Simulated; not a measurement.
# LiAuF6: energies, forces and stress near the listed structure

A set of self-consistent runs on LiAuF6 under swapped elements, distortions that keep the symmetry, to map its energy surface near the listed cell.

Computed with an electronic-structure code (DFT PBE, scalar-relativistic, plane waves, PAW, unless a step's input says otherwise).

1 further run of the same task is left out (set aside as unsound or not needed).

## (1) The structure to begin with

Symmetry: R-3, No. 148, trigonal system. The conventional cell has a = 4.938 Å, b = 4.938 Å, c = 13.559 Å, α = 90.00°, β = 90.00°, γ = 120.00°. Around Li (site symmetry -3) lie 6 F at 2.00 Å. Around Au (site symmetry -3) lie 6 F at 1.92 Å. F (site symmetry 1) is surrounded by 1 Au at 1.92 Å and 1 Li at 2.00 Å.

Coordinates:

```cif
data_structure
_symmetry_space_group_name_H-M 'R-3:H'
_symmetry_Int_Tables_number 148
_cell_length_a 4.9380
_cell_length_b 4.9380
_cell_length_c 13.5589
_cell_angle_alpha 90.000
_cell_angle_beta 90.000
_cell_angle_gamma 120.000
_cell_volume 286.32
loop_
_atom_site_label
_atom_site_type_symbol
_atom_site_symmetry_multiplicity
_atom_site_Wyckoff_symbol
_atom_site_fract_x
_atom_site_fract_y
_atom_site_fract_z
_atom_site_occupancy
Li1 Li 3 b 0.33333 0.66667 0.16667 1
Au1 Au 3 a 0.00000 0.00000 0.00000 1
F1 F 18 f 0.67628 0.98457 0.08222 1
```

The structure comes from the Materials Project (structure only).

## (2) A distortion that keeps the symmetry

What differs from the listed cell: strain xx, yy, zz, yz, xz, xy = +5.3, +5.3, +3.8, +0.0, +0.0, +0.0 %; atoms moved by 0.15 Å root mean square, at most 0.17 Å.

input.yaml reads:

```yaml
crystal:
  lattice:
    - [2.6000937956, 1.5011648528, 4.6918372184]
    - [-2.6000937956, 1.5011648528, 4.6918372184]
    - [0.0, -3.0023297056, 4.6918372184]
  atoms:
    - { symbol: Li, position: [0.5, 0.5, 0.5] }
    - { symbol: Au, position: [0.0, 0.0, 0.0] }
    - { symbol: F, position: [0.75073523, 0.4311211217, 0.0863379283] }
    - { symbol: F, position: [0.0863379283, 0.75073523, 0.4311211217] }
    - { symbol: F, position: [0.4311211217, 0.0863379283, 0.75073523] }
    - { symbol: F, position: [0.24926477, 0.5688788783, 0.9136620717] }
    - { symbol: F, position: [0.9136620717, 0.24926477, 0.5688788783] }
    - { symbol: F, position: [0.5688788783, 0.9136620717, 0.24926477] }
basis:
  ecutwfc: 420
kpoints:
  mp_grid: { grid: [6, 6, 6] }
hamiltonian:
  xc: pbe
scf:
  occupations: { method: gaussian, width: 0.02 }
output:
  forces: true
  stress: true
  eigenvalues: true
```

Command:

```bash
$ dft run input.yaml --threads 1 --pin off --max-ram 2560MiB --backend cpu --events-out ev --progress --plain --runs-dir out
```

Output, shortened:

```text
Warning: RAYON_NUM_THREADS=1 ignored (pool sized by the plan → 1); use --threads N
[...]
Pseudopotentials: kind: paw
Pseudopotential: Li, paw, valence charge 3, recommended cutoff 420 eV (normal), Li.paw
Pseudopotential: Au, paw, valence charge 19, recommended cutoff 420 eV (normal), Au.paw
Pseudopotential: F, paw, valence charge 7, recommended cutoff 420 eV (normal), F.paw
Functional definition: PBE
[...]
Crystal: 8 atoms, lattice volume = 109.878 Å³
Basis set: ecut = 420 eV, 2151 PW (Γ), exchange–correlation on 80×80×80 points (8 copies of the dense FFT grid, shifted against one another)
Bands: 40, of which v1, the nominal top of the filled ones, is band 32 counted from 1 (31 counted from 0)
Symmetry: 6 space group operations
Space group: R-3 (ITA 148), of the structure as read, at distance tolerance 4.8e-5 Å
k-points: 40 of 216
[...]
SCF iter   1: F=—  HF=-18197.178397 eV  |F-HF|=—  |Δ(HF+E_count)|=         —  Δρ=5.79e-3  dr2=2.44e-2  ethr=1.77e-3  ⟨swp⟩=6.8  Hψ=6630  notcnv=0
[...]
SCF iter   7: F=-18197.178995 eV  HF=-18197.178995 eV  |F-HF|=1.38e-8  |Δ(HF+E_count)|=   6.53e-9  Δρ=8.95e-6  dr2=5.87e-8  ethr=1.56e-10  ⟨swp⟩=7.3  Hψ=6295  notcnv=0
[...]
SCF converged after 7 iterations
Free energy (F): -18197.178995 eV
[...]
E sigma→0 (E₀):  -18197.178995 eV
Fermi energy:    0.867381 eV
[...]
--- Forces (eV/Å), atoms counted from 1 ---
  atom   1  Li    -0.00000000     0.00000000     0.00000000
  atom   2  Au     0.00000000     0.00000000    -0.00000000
  atom   3  F      1.93166009    -0.09315905    -1.39336100
  atom   4  F     -0.88515194     1.71944624    -1.39336100
  atom   5  F     -1.04650815    -1.62628718    -1.39336100
  atom   6  F     -1.93166009     0.09315905     1.39336100
  atom   7  F      0.88515194    -1.71944624     1.39336100
  atom   8  F      1.04650815     1.62628718     1.39336100
[...]
--- Stress (GPa, compression-positive) ---
      -14.222845       0.000003      -0.000000
       -0.000003     -14.222845       0.000000
       -0.000000       0.000000     -14.171770
  P = ⅓ Tr σ = -14.2058 GPa (-142.058 kbar)
--- Band table (eV; the first three rows and the last of 40) ---
[...]
```

Wall time 12 s (1 thread of Intel Xeon at 2.70GHz, shared host); peak memory 0.47 GiB.

## (3) Substitution of an element, cell strained: Li → Cs, first probe

Against the listed cell: Cs takes all sites of Li, and lengths are scaled by 1.115 as a first guess of the size; strain xx, yy, zz, yz, xz, xy = +2.2, +2.2, +2.2, +0.0, +0.0, +0.0 %.

input.yaml reads:

```yaml
crystal:
  lattice:
    - [2.8130313108, 1.6241043846, 5.149427037]
    - [-2.8130313108, 1.6241043846, 5.149427037]
    - [0.0, -3.2482087691, 5.149427037]
  atoms:
    - { symbol: Cs, position: [0.5, 0.5, 0.5] }
    - { symbol: Au, position: [0.0, 0.0, 0.0] }
    - { symbol: F, position: [0.75849136, 0.39050833, 0.09764537] }
    - { symbol: F, position: [0.09764537, 0.75849136, 0.39050833] }
    - { symbol: F, position: [0.39050833, 0.09764537, 0.75849136] }
    - { symbol: F, position: [0.24150864, 0.60949167, 0.90235463] }
    - { symbol: F, position: [0.90235463, 0.24150864, 0.60949167] }
    - { symbol: F, position: [0.60949167, 0.90235463, 0.24150864] }
basis:
  ecutwfc: 420
kpoints:
  mp_grid: { grid: [6, 6, 6] }
hamiltonian:
  xc: pbe
scf:
  occupations: { method: gaussian, width: 0.1 }
output:
  forces: true
  stress: true
  eigenvalues: true
```

Command:

```bash
$ dft run input.yaml --threads 1 --pin off --max-ram 2560MiB --backend cpu --events-out ev --progress --plain --runs-dir out
```

Output, shortened:

```text
Warning: RAYON_NUM_THREADS=1 ignored (pool sized by the plan → 1); use --threads N
[...]
[... 1 set-up line as earlier in the session ...]
Pseudopotential: Cs, paw, valence charge 9, recommended cutoff 420 eV (normal), Cs.paw
[... 3 set-up lines as earlier in the session ...]
[...]
Crystal: 8 atoms, lattice volume = 141.156 Å³
Basis set: ecut = 420 eV, 2759 PW (Γ), exchange–correlation on 90×90×90 points (8 copies of the dense FFT grid, shifted against one another)
Bands: 43, of which v1, the nominal top of the filled ones, is band 35 counted from 1 (34 counted from 0)
[... 1 set-up line as earlier in the session ...]
Space group: R-3 (ITA 148), of the structure as read, at distance tolerance 5.2e-5 Å
k-points: 40 of 216
[...]
SCF converged after 7 iterations
Free energy (F): -23660.803387 eV
[...]
E sigma→0 (E₀):  -23660.795273 eV
Entropy (-TS):   -0.016228 eV (-2.028 meV/atom)
Fermi energy:    2.196437 eV
[...]
--- Forces (eV/Å), atoms counted from 1 ---
  atom   1  Cs     0.00000000     0.00000000    -0.00000000
  atom   2  Au     0.00000000     0.00000000     0.00000000
  atom   3  F      1.88344422     0.91780374    -1.68536988
  atom   4  F     -1.73656346     1.17220867    -1.68536988
  atom   5  F     -0.14688076    -2.09001241    -1.68536988
  atom   6  F     -1.88344422    -0.91780374     1.68536988
  atom   7  F      1.73656346    -1.17220867     1.68536988
  atom   8  F      0.14688076     2.09001241     1.68536988
[...]
--- Stress (GPa, compression-positive) ---
        3.064724       0.000002      -0.000000
       -0.000002       3.064724       0.000000
       -0.000000       0.000000       4.322473
  P = ⅓ Tr σ = 3.4840 GPa (34.840 kbar)
--- Band table (eV; the first three rows and the last of 40) ---
[...]
```

It took 14 s on 1 thread of Intel Xeon at 2.70GHz, shared host; peak memory 0.55 GiB.

## (4) Substitution of an element, cell strained: Li → Cs

input.yaml: that of step 3 with these lines changed.

```diff
@@ -7,3 +7,3 @@
     - { symbol: Cs, position: [0.5, 0.5, 0.5] }
-    - { symbol: Au, position: [0.0, 0.0, 0.0] }
+    - { symbol: Au, position: [0.0, 0.0, 0.0], spin: 1.0 }
     - { symbol: F, position: [0.75849136, 0.39050833, 0.09764537] }
@@ -22,2 +22,3 @@
   occupations: { method: gaussian, width: 0.1 }
+  lower_state_search: "off"
 output:
@@ -26 +27,4 @@
   eigenvalues: true
+  populations: true
+magnetization:
+  spin_polarized: true
```

Command:

```bash
$ dft run input.yaml --threads 1 --pin off --max-ram 2560MiB --backend cpu --events-out ev --progress --plain --runs-dir out
```

Output, shortened:

```text
Warning: RAYON_NUM_THREADS=1 ignored (pool sized by the plan → 1); use --threads N
[...]
[... 5 set-up lines as earlier in the session ...]
[...]
Crystal: 8 atoms, lattice volume = 141.156 Å³
Basis set: ecut = 420 eV, 2759 PW (Γ), exchange–correlation on 90×90×90 points (8 copies of the dense FFT grid, shifted against one another)
Bands: 44, of which v1, the nominal top of the filled ones, is band 35 counted from 1 (34 counted from 0)
[... 2 set-up lines as earlier in the session ...]
Magnetic group: BNS 148.17 (UNI 1247), of the structure as read, at distance tolerance 5.2e-5 Å
k-points: 40 of 216
[...]
Starting moments: Σ|m| = 1 μB on 1 of 8 sites
[...]
WARN: the starting moments were not kept: the SCF closed with an absolute magnetisation of 1.5e-5 μB, where they sum to 1 μB in size (1 site). That is at most 0.1 of that sum. Measured as dr2_m measures the in/out step, that magnetisation stands 4.1e-11 eV from none, at or under the [...]
Fermi energy:    2.196391 eV
[...]
--- Forces (eV/Å), atoms counted from 1 ---
  atom   1  Cs     0.00000000     0.00000000     0.00000000
  atom   2  Au     0.00000000     0.00000000    -0.00000000
  atom   3  F      1.88334017     0.91773871    -1.68530776
  atom   4  F     -1.73645512     1.17215108    -1.68530776
  atom   5  F     -0.14688505    -2.08988979    -1.68530776
  atom   6  F     -1.88334017    -0.91773871     1.68530776
  atom   7  F      1.73645512    -1.17215108     1.68530776
  atom   8  F      0.14688505     2.08988979     1.68530776
[...]
--- Stress (GPa, compression-positive) ---
        3.064546       0.000000      -0.000000
       -0.000000       3.064546       0.000000
       -0.000000       0.000000       4.322473
  P = ⅓ Tr σ = 3.4839 GPa (34.839 kbar)
--- Band table (eV; the first three rows and the last of 80) ---
[...]
--- Löwdin populations: 8 sites ---
  site symbol       q [e]    m [muB]
     0     Cs      7.4213    -0.0000
     1     Au     17.3946     0.0000
     2      F      7.4724    -0.0000
     3      F      7.4724    -0.0000
     4      F      7.4724    -0.0000
     5      F      7.4724    -0.0000
     6      F      7.4724    -0.0000
     7      F      7.4724    -0.0000
  spilling = 0.004995 (of n_electrons = 70.000000)
```

Run time: 59 s. Hardware: 1 thread of Intel Xeon at 2.70GHz, shared host; peak memory 0.69 GiB.

Per atom:

```
atom  Löwdin electrons
 Cs1              7.42
 Au2             17.39
  F3              7.47
  F4              7.47
  F5              7.47
  F6              7.47
  F7              7.47
  F8              7.47
```

The Löwdin counts miss 0.35 of the 70 electrons, which the atomic orbitals do not span, so they are no charges.

## (5) One element swapped, cell strained: Li → Cs

input.yaml: that of step 4 with these lines changed.

```diff
@@ -7,3 +7,3 @@
     - { symbol: Cs, position: [0.5, 0.5, 0.5] }
-    - { symbol: Au, position: [0.0, 0.0, 0.0], spin: 1.0 }
+    - { symbol: Au, position: [0.0, 0.0, 0.0] }
     - { symbol: F, position: [0.75849136, 0.39050833, 0.09764537] }
@@ -17,3 +17,3 @@
 kpoints:
-  mp_grid: { grid: [6, 6, 6] }
+  mp_grid: { grid: [12, 12, 12] }
 hamiltonian:
@@ -22,3 +22,2 @@
   occupations: { method: gaussian, width: 0.1 }
-  lower_state_search: "off"
 output:
@@ -27,4 +26 @@
   eigenvalues: true
-  populations: true
-magnetization:
-  spin_polarized: true
```

Command:

```bash
$ dft run input.yaml --threads 1 --pin off --max-ram 2560MiB --backend cpu --events-out ev --progress --plain --runs-dir out
```

Output, shortened:

```text
Warning: RAYON_NUM_THREADS=1 ignored (pool sized by the plan → 1); use --threads N
[...]
[... 5 set-up lines as earlier in the session ...]
[...]
Crystal: 8 atoms, lattice volume = 141.156 Å³
Basis set: ecut = 420 eV, 2759 PW (Γ), exchange–correlation on 90×90×90 points (8 copies of the dense FFT grid, shifted against one another)
Bands: 43, of which v1, the nominal top of the filled ones, is band 35 counted from 1 (34 counted from 0)
[... 2 set-up lines as earlier in the session ...]
k-points: 294 of 1728
[...]
SCF converged after 8 iterations
Free energy (F): -23660.809871 eV
[...]
E sigma→0 (E₀):  -23660.806618 eV
Entropy (-TS):   -0.006506 eV (-0.813 meV/atom)
Fermi energy:    2.223814 eV
[...]
--- Forces (eV/Å), atoms counted from 1 ---
  atom   1  Cs     0.00000000    -0.00000000     0.00000000
  atom   2  Au    -0.00000000     0.00000000     0.00000000
  atom   3  F      1.89128495     0.91630234    -1.68781316
  atom   4  F     -1.73918358     1.17974964    -1.68781316
  atom   5  F     -0.15210137    -2.09605198    -1.68781316
  atom   6  F     -1.89128495    -0.91630234     1.68781316
  atom   7  F      1.73918358    -1.17974964     1.68781316
  atom   8  F      0.15210137     2.09605198     1.68781316
[...]
--- Stress (GPa, compression-positive) ---
        3.037698       0.000003      -0.000000
       -0.000003       3.037698       0.000000
       -0.000000       0.000000       4.278008
  P = ⅓ Tr σ = 3.4511 GPa (34.511 kbar)
--- Band table (eV; the first three rows and the last of 294) ---
[...]
```

It took 1.8 min on 1 thread of Intel Xeon at 2.70GHz, shared host; peak memory 1.3 GiB.

## (6) Summary of results

```
step                                                case  energy (meV/atom)  pressure (GPa)  largest force (eV/Å)  gap on the mesh (eV)
                                listed cell, run earlier                  0             4.5                  0.14                  2.11
   2                a distortion that keeps the symmetry             +267.9           -14.2                  2.38                  0.64
   4  substitution of an element, cell strained: Li → Cs                n/a             3.5                  2.69                  0.00
   5         one element swapped, cell strained: Li → Cs                n/a             3.5                  2.70                  0.00
```

Energies are counted from the listed cell, with the smearing taken to zero. Other atoms or functionals have another zero of energy (n/a). A gap of 0.00 means none on the mesh at this level.

At the listed geometry the pressure is 4.5 GPa and the largest force 0.14 eV/Å: not this functional's equilibrium. The comparable points lie above the listed cell. These runs have no spin-orbit coupling; with Au it would split and shift bands.

These are semilocal Kohn-Sham gaps, which aren't the measured quantity. Such gaps usually fall short of the measured ones. Counted by bands, a gap of 0.03 eV stays open on the mesh in 2 runs that read as metallic: the smearing reaches across it.
